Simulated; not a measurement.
# AsH₃O (singlet): PBE, r2SCAN, B97M-V, PBE0, B3LYP, wB97M-V over vertical spin and charge gaps and displaced geometries, cc-pVDZ

How well do these functionals follow the top wave-function level for AsH₃O (singlet) over vertical spin and charge gaps and displaced geometries?

Method: cc-pVDZ, all electrons in the functionals; program: unnamed code, Gaussian basis.

The runs, in order: PBE, r2SCAN, B97M-V, PBE0, B3LYP, wB97M-V, at charge 0, singlet; charge 0, triplet; charge 1, doublet; displaced geometry v1; displaced geometry v2 (not every functional at every point).

16 further runs of the same task are left out: 5 for a known fault of the program, 4 that didn't finish, 7 set aside as unsound or not needed.

## Step 1: The system

The geometry is a PBE0/def2-TZVP stationary point (not a proven minimum). No spin-orbit coupling is included. The filled d shell of As may be among the frozen orbitals whatever the setting's name suggests; the logs give the count.

5 atoms, charge 0, spin multiplicity 1.

Atoms are counted from 1 here; the program's logs count them from 0.

Bond lengths: O1–As2 1.802 Å, O1–H3 0.960 Å, As2–H4 1.528 Å, As2–H5 1.528 Å. Angles: As2–O1–H3 107.7°, O1–As2–H4 95.9°, O1–As2–H5 95.9°, H4–As2–H5 91.3°.

Coordinates:

```csv
atom,x (Å),y (Å),z (Å)
O1,0.0000,0.1682,1.4662
As2,0.0000,-0.0527,-0.3219
H3,0.0000,-0.7034,1.8687
H4,1.0924,0.9764,-0.6066
H5,-1.0924,0.9764,-0.6066
```

No dispersion term is added; B97M-V, wB97M-V hold VV10 nonlocal correlation. B3LYP takes the VWN-RPA correlation.

The geometry shown and the zero of energy belong to the point charge 0, singlet. The yardstick, RCCSDT(Q), and other wave-function levels (R restricted, U unrestricted, valence and pair active spaces) come from earlier runs.

## Step 2: PBE, charge 0, singlet

The input, in.yaml:

```yaml
crystal:
  periodic: [false, false, false]
  atoms:
    - {symbol: O, position_ang: [0.000000, 0.168214, 1.466234]}
    - {symbol: As, position_ang: [0.000000, -0.052729, -0.321929]}
    - {symbol: H, position_ang: [0.000000, -0.703437, 1.868656]}
    - {symbol: H, position_ang: [1.092352, 0.976364, -0.606637]}
    - {symbol: H, position_ang: [-1.092352, 0.976364, -0.606637]}
basis:
  gaussian: {orbitals: cc-pVDZ}
hamiltonian: {xc: {name: PBE}}
output: {orbitals: {seedname: orbitals}}
```

The run is started by

```
> dft run in.yaml --threads 1 --pin off --events-out ev --progress --plain --max-ram 2393MiB
```

Standard output (excerpt; [...] marks lines left out):

```text
Functional definition: PBE
  name "PBE"
  cite "Perdew, Burke & Ernzerhof, Phys. Rev. Lett. 77, 3865 (1996) doi:10.1103/PhysRevLett.77.3865"
  parent pbe
[...]
676 factors; their error is unknown
[...]
mean field -62924.61983188 eV, -2312.4371269823 hartree, gradient 6.7e-5 eV, S^2 0.000000; 0 other end points of the search recorded, 0 dependent functions left out
reference -62924.61985563 eV, -2312.4371278552 hartree; 22, 22 occupied and 34, 34 virtual orbitals, 676 factors
Total energy: -62924.61985563 eV, -2312.4371278552 hartree
```

Run time: 2 s. Hardware: 1 thread of AMD EPYC, shared host.

## Step 3: PBE, charge 0, triplet

Edit in.yaml of step 2 so:

```diff
@@ -10,2 +10,3 @@
   gaussian: {orbitals: cc-pVDZ}
+magnetization: {spin_polarized: true, initial_magnetization: 2}
 hamiltonian: {xc: {name: PBE}}
```

The command is unchanged.

Standard output (excerpt; [...] marks lines left out):

```text
Functional definition: PBE
  name "PBE"
  cite "Perdew, Burke & Ernzerhof, Phys. Rev. Lett. 77, 3865 (1996) doi:10.1103/PhysRevLett.77.3865"
  parent pbe
[...]
676 factors; their error is unknown
[...]
mean field -62920.02396359 eV, -2312.2682319380 hartree, gradient 2.2e-5 eV, S^2 2.002516; 11 other end points of the search recorded, 0 dependent functions left out
reference -62920.02399140 eV, -2312.2682329599 hartree; 23, 21 occupied and 33, 35 virtual orbitals, 676 factors
Total energy: -62920.02399140 eV, -2312.2682329599 hartree
```

It took 18 s on 1 thread of AMD EPYC, shared host.

From the report: ⟨S²⟩ of the determinant 2.003 (pure triplet: 2.00).

From charge 0, singlet: +4.596 eV.

## Step 4: PBE, charge 1, doublet

Edit in.yaml of step 3 so:

```diff
@@ -10,3 +10,4 @@
   gaussian: {orbitals: cc-pVDZ}
-magnetization: {spin_polarized: true, initial_magnetization: 2}
+total_charge: 1
+magnetization: {spin_polarized: true, initial_magnetization: 1}
 hamiltonian: {xc: {name: PBE}}
```

The command is unchanged.

Standard output (excerpt; [...] marks lines left out):

```text
Functional definition: PBE
  name "PBE"
  cite "Perdew, Burke & Ernzerhof, Phys. Rev. Lett. 77, 3865 (1996) doi:10.1103/PhysRevLett.77.3865"
  parent pbe
[...]
676 factors; their error is unknown
[...]
mean field -62914.87765148 eV, -2312.0791084561 hartree, gradient 1.1e-5 eV, S^2 0.751641; 4 other end points of the search recorded, 0 dependent functions left out
reference -62914.87767736 eV, -2312.0791094071 hartree; 22, 21 occupied and 34, 35 virtual orbitals, 676 factors
Total energy: -62914.87767736 eV, -2312.0791094071 hartree
```

Run time: 8 s. Hardware: 1 thread of AMD EPYC, shared host.

From the report: ⟨S²⟩ of the determinant 0.752 (pure doublet: 0.75).

From charge 0, singlet: +9.742 eV.

## Step 5: PBE, displaced geometry v1

The input, in.yaml:

```yaml
crystal:
  periodic: [false, false, false]
  atoms:
    - {symbol: O, position_ang: [0.001808, 0.180873, 1.476772]}
    - {symbol: As, position_ang: [0.000974, -0.056213, -0.322544]}
    - {symbol: H, position_ang: [0.048938, -0.647611, 1.825428]}
    - {symbol: H, position_ang: [1.038513, 0.969377, -0.620063]}
    - {symbol: H, position_ang: [-1.188576, 0.985554, -0.671552]}
basis:
  gaussian: {orbitals: cc-pVDZ}
hamiltonian: {xc: {name: PBE}}
output: {orbitals: {seedname: orbitals}}
```

Launched as before.

Standard output (excerpt; [...] marks lines left out):

```text
Functional definition: PBE
  name "PBE"
  cite "Perdew, Burke & Ernzerhof, Phys. Rev. Lett. 77, 3865 (1996) doi:10.1103/PhysRevLett.77.3865"
  parent pbe
[...]
676 factors; their error is unknown
[...]
mean field -62924.41133855 eV, -2312.4294649937 hartree, gradient 1.0e-5 eV, S^2 0.000000; 0 other end points of the search recorded, 0 dependent functions left out
reference -62924.41136249 eV, -2312.4294658737 hartree; 22, 22 occupied and 34, 34 virtual orbitals, 676 factors
Total energy: -62924.41136249 eV, -2312.4294658737 hartree
```

Wall time 2.2 s (1 thread of AMD EPYC, shared host).

From charge 0, singlet: +0.208 eV.

## Step 6: PBE, displaced geometry v2

The input, in.yaml:

```yaml
crystal:
  periodic: [false, false, false]
  atoms:
    - {symbol: O, position_ang: [0.133651, 0.163701, 1.457591]}
    - {symbol: As, position_ang: [-0.031223, -0.048868, -0.318978]}
    - {symbol: H, position_ang: [0.045397, -0.732000, 1.863426]}
    - {symbol: H, position_ang: [1.220857, 0.892533, -0.593653]}
    - {symbol: H, position_ang: [-1.066906, 0.873397, -0.696536]}
basis:
  gaussian: {orbitals: cc-pVDZ}
hamiltonian: {xc: {name: PBE}}
output: {orbitals: {seedname: orbitals}}
```

Launched as before.

Standard output (excerpt; [...] marks lines left out):

```text
Functional definition: PBE
  name "PBE"
  cite "Perdew, Burke & Ernzerhof, Phys. Rev. Lett. 77, 3865 (1996) doi:10.1103/PhysRevLett.77.3865"
  parent pbe
[...]
676 factors; their error is unknown
[...]
mean field -62924.38637519 eV, -2312.4285476074 hartree, gradient 9.4e-6 eV, S^2 0.000000; 0 other end points of the search recorded, 0 dependent functions left out
reference -62924.38639942 eV, -2312.4285484977 hartree; 22, 22 occupied and 34, 34 virtual orbitals, 676 factors
Total energy: -62924.38639942 eV, -2312.4285484977 hartree
```

It took 1.6 s on 1 thread of AMD EPYC, shared host.

From charge 0, singlet: +0.233 eV.

## Step 7: r2SCAN, charge 0, singlet

The input, in.yaml:

```yaml
crystal:
  periodic: [false, false, false]
  atoms:
    - {symbol: O, position_ang: [0.000000, 0.168214, 1.466234]}
    - {symbol: As, position_ang: [0.000000, -0.052729, -0.321929]}
    - {symbol: H, position_ang: [0.000000, -0.703437, 1.868656]}
    - {symbol: H, position_ang: [1.092352, 0.976364, -0.606637]}
    - {symbol: H, position_ang: [-1.092352, 0.976364, -0.606637]}
basis:
  gaussian: {orbitals: cc-pVDZ}
hamiltonian: {xc: {name: r2SCAN}}
```

Launched as before.

Standard output (excerpt; [...] marks lines left out):

```text
Functional definition: r2SCAN
  name "r2SCAN"
  cite "Furness, Kaplan, Ning, Perdew & Sun, J. Phys. Chem. Lett. 11, 8208 (2020) doi:10.1021/acs.jpclett.0c02405"
  cite "Furness, Kaplan, Ning, Perdew & Sun, J. Phys. Chem. Lett. 11, 9248 (2020) doi:10.1021/acs.jpclett.0c03077"
  parent r2scan
[...]
676 factors; their error is unknown
[...]
mean field -62934.74618006 eV, -2312.8092634142 hartree, gradient 6.8e-5 eV, S^2 0.000000; 0 other end points of the search recorded, 0 dependent functions left out
reference -62934.74618715 eV, -2312.8092636748 hartree; 22, 22 occupied and 34, 34 virtual orbitals, 676 factors
Total energy: -62934.74618715 eV, -2312.8092636748 hartree
```

It took 4 s on 1 thread of AMD EPYC, shared host.

## Step 8: r2SCAN, charge 0, triplet

Edit in.yaml of step 7 so:

```diff
@@ -10,2 +10,3 @@
   gaussian: {orbitals: cc-pVDZ}
+magnetization: {spin_polarized: true, initial_magnetization: 2}
 hamiltonian: {xc: {name: r2SCAN}}
```

Same command.

Standard output (excerpt; [...] marks lines left out):

```text
Functional definition: r2SCAN
  name "r2SCAN"
  cite "Furness, Kaplan, Ning, Perdew & Sun, J. Phys. Chem. Lett. 11, 8208 (2020) doi:10.1021/acs.jpclett.0c02405"
  cite "Furness, Kaplan, Ning, Perdew & Sun, J. Phys. Chem. Lett. 11, 9248 (2020) doi:10.1021/acs.jpclett.0c03077"
  parent r2scan
[...]
676 factors; their error is unknown
[...]
mean field -62930.08913962 eV, -2312.6381203344 hartree, gradient 4.8e-5 eV, S^2 2.005507; 11 other end points of the search recorded, 0 dependent functions left out
reference -62930.08914814 eV, -2312.6381206476 hartree; 23, 21 occupied and 33, 35 virtual orbitals, 676 factors
Total energy: -62930.08914814 eV, -2312.6381206476 hartree
```

Wall time 36 s (1 thread of AMD EPYC, shared host).

From the report: ⟨S²⟩ of the determinant 2.006 (pure triplet: 2.00).

From charge 0, singlet: +4.657 eV.

## Step 9: r2SCAN, charge 1, doublet

Edit in.yaml of step 8 so:

```diff
@@ -10,3 +10,5 @@
   gaussian: {orbitals: cc-pVDZ}
-magnetization: {spin_polarized: true, initial_magnetization: 2}
+total_charge: 1
+magnetization: {spin_polarized: true, initial_magnetization: 1}
 hamiltonian: {xc: {name: r2SCAN}}
+output: {forces: true}
```

Same command.

Standard output:

```text
Functional definition: r2SCAN
  name "r2SCAN"
  cite "Furness, Kaplan, Ning, Perdew & Sun, J. Phys. Chem. Lett. 11, 8208 (2020) doi:10.1021/acs.jpclett.0c02405"
  cite "Furness, Kaplan, Ning, Perdew & Sun, J. Phys. Chem. Lett. 11, 9248 (2020) doi:10.1021/acs.jpclett.0c03077"
  parent r2scan
  parameter k0 = 0.174
  parameter k1 = 0.065
  parameter a1 = 4.9479
  exchange = r2scan_x(k0 = k0, k1 = k1, a1 = a1)
  correlation = r2scan_c
676 factors; their error is unknown
mean field evaluation 1: about -62908.9055 eV, gradient 6.4e1 eV
mean field evaluation 2: about -62732.8375 eV, gradient 1.5e2 eV
mean field evaluation 4: about -62924.3657 eV, gradient 9.3e0 eV
mean field evaluation 8: about -62924.8924 eV, gradient 8.9e-2 eV
mean field evaluation 16: about -62924.8711 eV, gradient 7.1e-5 eV
mean field evaluation 32: about -62922.2690 eV, gradient 1.9e1 eV
mean field -62924.87105864 eV, -2312.4463593955 hartree, gradient 3.8e-5 eV, S^2 0.754349; 4 other end points of the search recorded, 0 dependent functions left out
the calculation of the forces begins
reference -62924.87106662 eV, -2312.4463596889 hartree; 22, 21 occupied and 34, 35 virtual orbitals, 676 factors
Total energy: -62924.87106662 eV, -2312.4463596889 hartree
Atom 0 at     0.000000     0.168214     1.466234 Å, force     0.000000    -0.538702    -1.817291 eV/Å
Atom 1 at     0.000000    -0.052729    -0.321929 Å, force    -0.000000     2.705034     1.439330 eV/Å
Atom 2 at     0.000000    -0.703437     1.868656 Å, force     0.000000    -0.701840     1.233012 eV/Å
Atom 3 at     1.092352     0.976364    -0.606637 Å, force     0.581633    -0.732246    -0.427526 eV/Å
Atom 4 at    -1.092352     0.976364    -0.606637 Å, force    -0.581633    -0.732246    -0.427526 eV/Å
Dipole moment:     0.000000    -0.222338    -0.206494 e Å
```

Wall time 18 s (1 thread of AMD EPYC, shared host).

From the report: ⟨S²⟩ of the determinant 0.754 (pure doublet: 0.75).

From charge 0, singlet: +9.875 eV.

## Step 10: r2SCAN, displaced geometry v1

The input, in.yaml:

```yaml
crystal:
  periodic: [false, false, false]
  atoms:
    - {symbol: O, position_ang: [0.001808, 0.180873, 1.476772]}
    - {symbol: As, position_ang: [0.000974, -0.056213, -0.322544]}
    - {symbol: H, position_ang: [0.048938, -0.647611, 1.825428]}
    - {symbol: H, position_ang: [1.038513, 0.969377, -0.620063]}
    - {symbol: H, position_ang: [-1.188576, 0.985554, -0.671552]}
basis:
  gaussian: {orbitals: cc-pVDZ}
hamiltonian: {xc: {name: r2SCAN}}
output: {forces: true}
```

Same command.

Standard output (excerpt; [...] marks lines left out):

```text
Functional definition: r2SCAN
  name "r2SCAN"
  cite "Furness, Kaplan, Ning, Perdew & Sun, J. Phys. Chem. Lett. 11, 8208 (2020) doi:10.1021/acs.jpclett.0c02405"
  cite "Furness, Kaplan, Ning, Perdew & Sun, J. Phys. Chem. Lett. 11, 9248 (2020) doi:10.1021/acs.jpclett.0c03077"
  parent r2scan
[...]
676 factors; their error is unknown
[...]
Atom 1 at     0.000974    -0.056213    -0.322544 Å, force    -1.427566     0.030051    -0.343056 eV/Å
Atom 2 at     0.048938    -0.647611     1.825428 Å, force     0.178464    -4.084258     1.760845 eV/Å
Atom 3 at     1.038513     0.969377    -0.620063 Å, force     0.536908     0.650066    -0.176826 eV/Å
Atom 4 at    -1.188576     0.985554    -0.671552 Å, force     0.915373    -0.730124     0.303615 eV/Å
Dipole moment:     0.046786    -0.219745    -0.105717 e Å
```

It took 4.6 s on 1 thread of AMD EPYC, shared host.

From charge 0, singlet: +0.206 eV.

## Step 11: r2SCAN, displaced geometry v2

The input, in.yaml:

```yaml
crystal:
  periodic: [false, false, false]
  atoms:
    - {symbol: O, position_ang: [0.133651, 0.163701, 1.457591]}
    - {symbol: As, position_ang: [-0.031223, -0.048868, -0.318978]}
    - {symbol: H, position_ang: [0.045397, -0.732000, 1.863426]}
    - {symbol: H, position_ang: [1.220857, 0.892533, -0.593653]}
    - {symbol: H, position_ang: [-1.066906, 0.873397, -0.696536]}
basis:
  gaussian: {orbitals: cc-pVDZ}
hamiltonian: {xc: {name: r2SCAN}}
```

Launched as before.

Standard output (excerpt; [...] marks lines left out):

```text
Functional definition: r2SCAN
  name "r2SCAN"
  cite "Furness, Kaplan, Ning, Perdew & Sun, J. Phys. Chem. Lett. 11, 8208 (2020) doi:10.1021/acs.jpclett.0c02405"
  cite "Furness, Kaplan, Ning, Perdew & Sun, J. Phys. Chem. Lett. 11, 9248 (2020) doi:10.1021/acs.jpclett.0c03077"
  parent r2scan
[...]
676 factors; their error is unknown
[...]
mean field -62934.50682981 eV, -2312.8004674547 hartree, gradient 1.7e-5 eV, S^2 0.000000; 0 other end points of the search recorded, 0 dependent functions left out
reference -62934.50683684 eV, -2312.8004677130 hartree; 22, 22 occupied and 34, 34 virtual orbitals, 676 factors
Total energy: -62934.50683684 eV, -2312.8004677130 hartree
```

Wall time 3.7 s (1 thread of AMD EPYC, shared host).

From charge 0, singlet: +0.239 eV.

## Step 12: B97M-V, charge 0, singlet

The input, in.yaml:

```yaml
crystal:
  periodic: [false, false, false]
  atoms:
    - {symbol: O, position_ang: [0.000000, 0.168214, 1.466234]}
    - {symbol: As, position_ang: [0.000000, -0.052729, -0.321929]}
    - {symbol: H, position_ang: [0.000000, -0.703437, 1.868656]}
    - {symbol: H, position_ang: [1.092352, 0.976364, -0.606637]}
    - {symbol: H, position_ang: [-1.092352, 0.976364, -0.606637]}
basis:
  gaussian: {orbitals: cc-pVDZ}
hamiltonian: {xc: {name: B97M-V}}
```

Launched as before.

Standard output (excerpt; [...] marks lines left out):

```text
Functional definition: B97M-V
  name "B97M-V"
  cite "Mardirossian & Head-Gordon, J. Chem. Phys. 142, 074111 (2015) doi:10.1063/1.4907719"
  cite "Becke, J. Chem. Phys. 107, 8554 (1997) doi:10.1063/1.475007"
  cite "Vydrov & Van Voorhis, J. Chem. Phys. 133, 244103 (2010) doi:10.1063/1.3521275"
  # Of w^i u^j: cxij and so on, Table III.
[...]
  gx(w, u) = cx00 + cx01*u + cx02*u^2 + (cx10 + cx11*u)*w
[...]
  gos(w, u) = cos00 + cos01*u + cos03*u^3 + cos10*w + cos32*w^3*u^2
[...]
      + integral(e_c_pw_mod_opposite_spin*gos(b97_w_opposite, b97_u_opposite)) + vv10(b, c)
676 factors; their error is unknown
[...]
mean field -62924.16172477 eV, -2312.4202918566 hartree, gradient 5.7e-5 eV, S^2 0.000000; 0 other end points of the search recorded, 0 dependent functions left out
reference -62924.16176118 eV, -2312.4202931948 hartree; 22, 22 occupied and 34, 34 virtual orbitals, 676 factors
Total energy: -62924.16176118 eV, -2312.4202931948 hartree
```

Run time: 8 s. Hardware: 1 thread of AMD EPYC, shared host.

(Part 1 of 3 ends here.)
